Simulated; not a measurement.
**C₂H₅AlGe: one molecule under many settings**

Aim: run C₂H₅AlGe under a spread of inputs, and see what each costs and gives.

Program: an electronic-structure code, Gaussian basis. Level of theory: the settings change from run to run. These are calculated values, not measurements.

## 1. The molecule

The structure was relaxed beforehand with PBE0-D4 in a triple-zeta def2 set.

SMILES `[CH]1=[CH][GeH2][AlH]1`, 9 atoms, charge 0, spin multiplicity 1.

Atoms are counted from 1 here; the program's logs count them from 0.

Bond lengths: C1–C2 1.352 Å, C1–Al4 1.941 Å, C1–H5 1.089 Å, C2–Ge3 1.986 Å, C2–H6 1.092 Å, Ge3–Al4 2.450 Å, Ge3–H7 1.544 Å, Ge3–H8 1.544 Å, Al4–H9 1.589 Å. Angles: C2–C1–Al4 101.0°, C2–C1–H5 120.6°, Al4–C1–H5 138.3°, C1–C2–Ge3 111.5°, C1–C2–H6 122.5°, Ge3–C2–H6 126.0°, C2–Ge3–Al4 69.9°, C2–Ge3–H7 112.2°, C2–Ge3–H8 112.3°, Al4–Ge3–H7 124.3°, Al4–Ge3–H8 124.4°, H7–Ge3–H8 106.6°, C1–Al4–Ge3 77.7°, C1–Al4–H9 135.2°, Ge3–Al4–H9 147.1°.

Coordinates:

```
C    -0.3246    1.3345   -0.1142
C     0.8209    0.6346   -0.2748
Ge    0.5407   -1.3039    0.0561
Al   -1.5607   -0.0827    0.3681
H    -0.3413    2.4135   -0.2625
H     1.7647    1.1094   -0.5526
H     0.8732   -2.1610   -1.1838
H     1.4203   -1.8350    1.2079
H    -3.1046   -0.1559    0.7386
```

## 2. B2GP-PLYP/x2c-TZVPPall

in.yaml reads:

```yaml
crystal:
  periodic: [false, false, false]
  atoms:
    - {symbol: C, position_ang: [-0.324611, 1.334495, -0.114201]}
    - {symbol: C, position_ang: [0.820919, 0.634643, -0.274819]}
    - {symbol: Ge, position_ang: [0.540681, -1.303865, 0.056069]}
    - {symbol: Al, position_ang: [-1.560731, -0.082660, 0.368119]}
    - {symbol: H, position_ang: [-0.341307, 2.413503, -0.262479]}
    - {symbol: H, position_ang: [1.764707, 1.109364, -0.552602]}
    - {symbol: H, position_ang: [0.873176, -2.161048, -1.183755]}
    - {symbol: H, position_ang: [1.420319, -1.834976, 1.207879]}
    - {symbol: H, position_ang: [-3.104552, -0.155854, 0.738589]}
basis:
  gaussian: {orbitals: x2c-TZVPPall}
hamiltonian: {xc: {name: B2GP-PLYP}}
output: {forces: true}
```

Launch:

```
$ dft run in.yaml --threads 2 --pin off --events-out ev --progress --plain --max-ram 4352MiB
```

The log of the run (excerpt; [...] marks lines left out):

```text
Functional definition: B2GP-PLYP
  name "B2GP-PLYP"
  cite "Karton, Tarnopolsky, Lamère, Schatz & Martin, J. Phys. Chem. A 112, 12868 (2008) doi:10.1021/jp801805p"
  cite "Becke, Phys. Rev. A 38, 3098 (1988) doi:10.1103/PhysRevA.38.3098"
  cite "Lee, Yang & Parr, Phys. Rev. B 37, 785 (1988) doi:10.1103/PhysRevB.37.785"
[...]
1329 factors; integrals over basis functions are off by at most 1.5e-3 eV
[...]
mean field -65847.41424331 eV, -2419.8478404611 hartree, gradient 8.2e-6 eV, S^2 0.000000; 0 other end points of the search recorded, 0 dependent functions left out
16 core orbitals not correlated: weight in the atoms' cores, before any rotation towards them, 1.000 or more for the frozen orbitals, at most 0.000 for the correlated occupied ones
reference -65847.41437934 eV, -2419.8478454602 hartree; 15, 15 occupied and 191, 191 virtual orbitals, 1329 factors
second order -20.69258872 eV of doubles, -0.00000000 eV of singles
[...]
Total energy: -65854.86371128 eV, -2420.1216033597 hartree
Relativity: scalar
Atom 0 at    -0.324611     1.334495    -0.114201 Å, force    -0.182012     0.232664     0.003946 eV/Å
Atom 1 at     0.820919     0.634643    -0.274819 Å, force     0.376540    -0.016475    -0.079580 eV/Å
Atom 2 at     0.540681    -1.303865     0.056069 Å, force     0.068088    -0.163574     0.007531 eV/Å
Atom 3 at    -1.560731    -0.082660     0.368119 Å, force    -0.139013    -0.027690     0.036001 eV/Å
Atom 4 at    -0.341307     2.413503    -0.262479 Å, force     0.011614    -0.174986     0.026085 eV/Å
Atom 5 at     1.764707     1.109364    -0.552602 Å, force    -0.151822    -0.073232     0.041269 eV/Å
Atom 6 at     0.873176    -2.161048    -1.183755 Å, force    -0.034317     0.138861     0.194854 eV/Å
Atom 7 at     1.420319    -1.834976     1.207879 Å, force    -0.121452     0.086899    -0.189548 eV/Å
Atom 8 at    -3.104552    -0.155854     0.738589 Å, force     0.172375    -0.002467    -0.040558 eV/Å
Dipole moment:    -0.110936     0.123878     0.007725 e Å
```

Wall time 19 s (2 threads of Arm Neoverse V2, shared host); peak memory 0.71 GiB.

Largest force 0.385 eV/Å, dipole 0.80 D.

## 3. r2SCAN0/def2-SVP

This run has atoms shaken by 0.15 Å, high accuracy.

in.yaml reads:

```yaml
crystal:
  periodic: [false, false, false]
  atoms:
    - {symbol: C, position_ang: [-0.230608, 1.357760, -0.072897]}
    - {symbol: C, position_ang: [0.507711, 0.853224, -0.361050]}
    - {symbol: Ge, position_ang: [0.460042, -1.392543, 0.015959]}
    - {symbol: Al, position_ang: [-1.577039, 0.002189, 0.150558]}
    - {symbol: H, position_ang: [-0.528896, 2.510803, -0.170833]}
    - {symbol: H, position_ang: [1.702951, 1.166201, -0.797319]}
    - {symbol: H, position_ang: [0.799930, -2.492822, -0.999292]}
    - {symbol: H, position_ang: [1.417665, -1.494102, 1.230326]}
    - {symbol: H, position_ang: [-3.300509, -0.430966, 0.759776]}
basis:
  gaussian: {orbitals: def2-SVP}
hamiltonian: {xc: {name: r2SCAN0}}
accuracy: high
output: {forces: true}
```

Launched as before.

The log of the run (excerpt; [...] marks lines left out):

```text
Functional definition: r2SCAN0
  name "r2SCAN0"
  cite "Bursch, Neugebauer, Ehlert & Grimme, J. Chem. Phys. 156, 134105 (2022) doi:10.1063/5.0086040"
  cite "Furness, Kaplan, Ning, Perdew & Sun, J. Phys. Chem. Lett. 11, 8208 (2020) doi:10.1021/acs.jpclett.0c02405"
  cite "Furness, Kaplan, Ning, Perdew & Sun, J. Phys. Chem. Lett. 11, 9248 (2020) doi:10.1021/acs.jpclett.0c03077"
  parent r2scan
[...]
2240 factors; integrals over basis functions are off by at most 1.1e-8 eV
[...]
mean field -65242.78158034 eV, -2397.6279999318 hartree, gradient 9.3e-8 eV, S^2 0.000000; 0 other end points of the search recorded, 0 dependent functions left out
[...]
reference -65242.78158106 eV, -2397.6279999583 hartree; 31, 31 occupied and 72, 72 virtual orbitals, 2240 factors
Total energy: -65242.78158106 eV, -2397.6279999583 hartree
Atom 0 at    -0.230608     1.357760    -0.072897 Å, force   -61.819552    44.538171    22.101746 eV/Å
Atom 1 at     0.507711     0.853224    -0.361050 Å, force    64.982481   -41.663615   -24.389572 eV/Å
Atom 2 at     0.460042    -1.392543     0.015959 Å, force    -0.325053     1.319414    -0.082088 eV/Å
Atom 3 at    -1.577039     0.002189     0.150558 Å, force    -1.935401    -1.983592     1.843449 eV/Å
Atom 4 at    -0.528896     2.510803    -0.170833 Å, force     0.865737    -2.155089     0.600798 eV/Å
Atom 5 at     1.702951     1.166201    -0.797319 Å, force    -3.274047    -0.729373     1.055115 eV/Å
Atom 6 at     0.799930    -2.492822    -0.999292 Å, force     0.190032     0.059485    -0.057450 eV/Å
Atom 7 at     1.417665    -1.494102     1.230326 Å, force    -0.244231    -0.147683    -0.135894 eV/Å
Atom 8 at    -3.300509    -0.430966     0.759776 Å, force     1.560034     0.762283    -0.936105 eV/Å
Dipole moment:    -0.025293     0.245623    -0.227110 e Å
```

Wall time 12 s (2 threads of Arm Neoverse V2, shared host); peak memory 0.5 GiB.

Largest force 80.953 eV/Å, dipole 1.61 D.

## 4. HSE06/STO-3G

Set apart from the defaults: atoms shaken by 0.15 Å, a grid of angular degree 11, high accuracy.

in.yaml reads:

```yaml
crystal:
  periodic: [false, false, false]
  atoms:
    - {symbol: C, position_ang: [-0.264952, 1.359499, 0.132147]}
    - {symbol: C, position_ang: [0.830717, 0.397079, -0.288647]}
    - {symbol: Ge, position_ang: [0.524092, -1.533929, -0.133672]}
    - {symbol: Al, position_ang: [-1.662081, -0.263384, 0.366192]}
    - {symbol: H, position_ang: [-0.334706, 2.412800, -0.114540]}
    - {symbol: H, position_ang: [1.783133, 1.369493, -0.647117]}
    - {symbol: H, position_ang: [0.933641, -2.134292, -1.429384]}
    - {symbol: H, position_ang: [1.339412, -1.956317, 1.236461]}
    - {symbol: H, position_ang: [-3.122528, -0.400241, 0.822005]}
basis:
  gaussian: {orbitals: STO-3G, final_grid: {core_spheres: 5, valence_spheres: 4, degree: 11}}
hamiltonian: {xc: {name: HSE06}}
accuracy: high
output: {forces: true}
```

Same command.

The log of the run (excerpt; [...] marks lines left out):

```text
Functional definition: HSE06
  name "HSE06"
  cite "Heyd, Scuseria & Ernzerhof, J. Chem. Phys. 118, 8207 (2003) doi:10.1063/1.1564060"
  cite "Krukau, Vydrov, Izmaylov & Scuseria, J. Chem. Phys. 125, 224106 (2006) doi:10.1063/1.2404663"
  cite "Heyd & Scuseria, J. Chem. Phys. 120, 7274 (2004) doi:10.1063/1.1668634"
  cite "Ernzerhof & Perdew, J. Chem. Phys. 109, 3313 (1998) doi:10.1063/1.476928"
  cite "Perdew, Burke & Ernzerhof, Phys. Rev. Lett. 77, 3865 (1996) doi:10.1103/PhysRevLett.77.3865"
  parent pbe
[...]
  # The whole range is PBE's own exchange, as in plane waves. The composition of these papers is wPBEh.
[...]
766 factors; integrals over basis functions are off by at most 6.8e-9 eV
84 factors; integrals over basis functions are off by at most 7.6e-10 eV
[...]
Total energy: -64497.58757167 eV, -2370.2426252237 hartree
Atom 0 at    -0.264952     1.359499     0.132147 Å, force     0.433403    -9.915385    -1.375421 eV/Å
Atom 1 at     0.830717     0.397079    -0.288647 Å, force    -0.826862     9.257757     0.432503 eV/Å
Atom 2 at     0.524092    -1.533929    -0.133672 Å, force    -0.209917     2.194542     1.556316 eV/Å
Atom 3 at    -1.662081    -0.263384     0.366192 Å, force     3.797774     2.043691    -0.275859 eV/Å
Atom 4 at    -0.334706     2.412800    -0.114540 Å, force     0.527551     0.658570     0.106721 eV/Å
Atom 5 at     1.783133     1.369493    -0.647117 Å, force    -2.551002    -5.008623     0.954292 eV/Å
Atom 6 at     0.933641    -2.134292    -1.429384 Å, force    -0.326933     0.457570     1.864154 eV/Å
Atom 7 at     1.339412    -1.956317     1.236461 Å, force    -1.369127     0.482978    -2.931670 eV/Å
Atom 8 at    -3.122528    -0.400241     0.822005 Å, force     0.525115    -0.171100    -0.331036 eV/Å
Dipole moment:    -0.493091    -0.202615    -0.001511 e Å
```

Run time: 1.1 s. Hardware: 2 threads of Arm Neoverse V2, shared host.

Largest force 10.020 eV/Å, dipole 2.56 D.

## 5. B97/6-31G

Options: atoms shaken by 0.15 Å, the search for lower states set to off.

in.yaml reads:

```yaml
crystal:
  periodic: [false, false, false]
  atoms:
    - {symbol: C, position_ang: [-0.340882, 1.135490, -0.162004]}
    - {symbol: C, position_ang: [0.835769, 0.610039, -0.211896]}
    - {symbol: Ge, position_ang: [0.445880, -1.117029, 0.278746]}
    - {symbol: Al, position_ang: [-1.609118, 0.313626, 0.320848]}
    - {symbol: H, position_ang: [-0.214940, 2.426964, -0.135945]}
    - {symbol: H, position_ang: [1.805951, 1.122250, -0.272438]}
    - {symbol: H, position_ang: [1.004464, -2.178654, -1.212143]}
    - {symbol: H, position_ang: [1.232819, -1.854133, 1.123331]}
    - {symbol: H, position_ang: [-3.154389, -0.272278, 0.607491]}
basis:
  gaussian: {orbitals: 6-31G}
hamiltonian: {xc: {name: B97}}
scf: {lower_state_search: off}
output: {forces: true}
```

Launched as before.

The log of the run (excerpt; [...] marks lines left out):

```text
Functional definition: B97
  name "B97"
  cite "Becke, J. Chem. Phys. 107, 8554 (1997) doi:10.1063/1.475007"
[...]
      + integral(e_c_pw_opposite_spin*poly(b97_u_opposite, cos0, cos1, cos2))
[...]
805 factors; integrals over basis functions are off by at most 5.0e-4 eV
[...]
mean field -65249.27878092 eV, -2397.8667676491 hartree, gradient 4.4e-6 eV, S^2 0.000000; 0 other end points of the search recorded, 0 dependent functions left out
[...]
reference -65249.27881026 eV, -2397.8667687272 hartree; 31, 31 occupied and 39, 39 virtual orbitals, 805 factors
Total energy: -65249.27881026 eV, -2397.8667687272 hartree
Atom 0 at    -0.340882     1.135490    -0.162004 Å, force     6.035589    15.237818    -3.066265 eV/Å
Atom 1 at     0.835769     0.610039    -0.211896 Å, force     5.085609    -0.264387     0.161487 eV/Å
Atom 2 at     0.445880    -1.117029     0.278746 Å, force    -1.727071    -3.986035    -4.061516 eV/Å
Atom 3 at    -1.609118     0.313626     0.320848 Å, force   -10.356877    -8.467820     3.578328 eV/Å
Atom 4 at    -0.214940     2.426964    -0.135945 Å, force    -0.877473    -3.046397    -0.675141 eV/Å
Atom 5 at     1.805951     1.122250    -0.272438 Å, force    -0.437818     0.068325    -0.386754 eV/Å
Atom 6 at     1.004464    -2.178654    -1.212143 Å, force    -0.888354     1.248157     1.634364 eV/Å
Atom 7 at     1.232819    -1.854133     1.123331 Å, force     2.506159    -1.785018     2.929759 eV/Å
Atom 8 at    -3.154389    -0.272278     0.607491 Å, force     0.660238     0.995356    -0.114262 eV/Å
Dipole moment:    -0.222148     0.690055     0.324504 e Å
Checks for a lower state left out: stability, starts, cluster_reference, orbital_swaps, neighbouring_geometries, increment
```

Run time: 2.8 s. Hardware: 2 threads of Arm Neoverse V2, shared host.

Largest force 16.674 eV/Å, dipole 3.81 D.

[end of part 1 of 2]
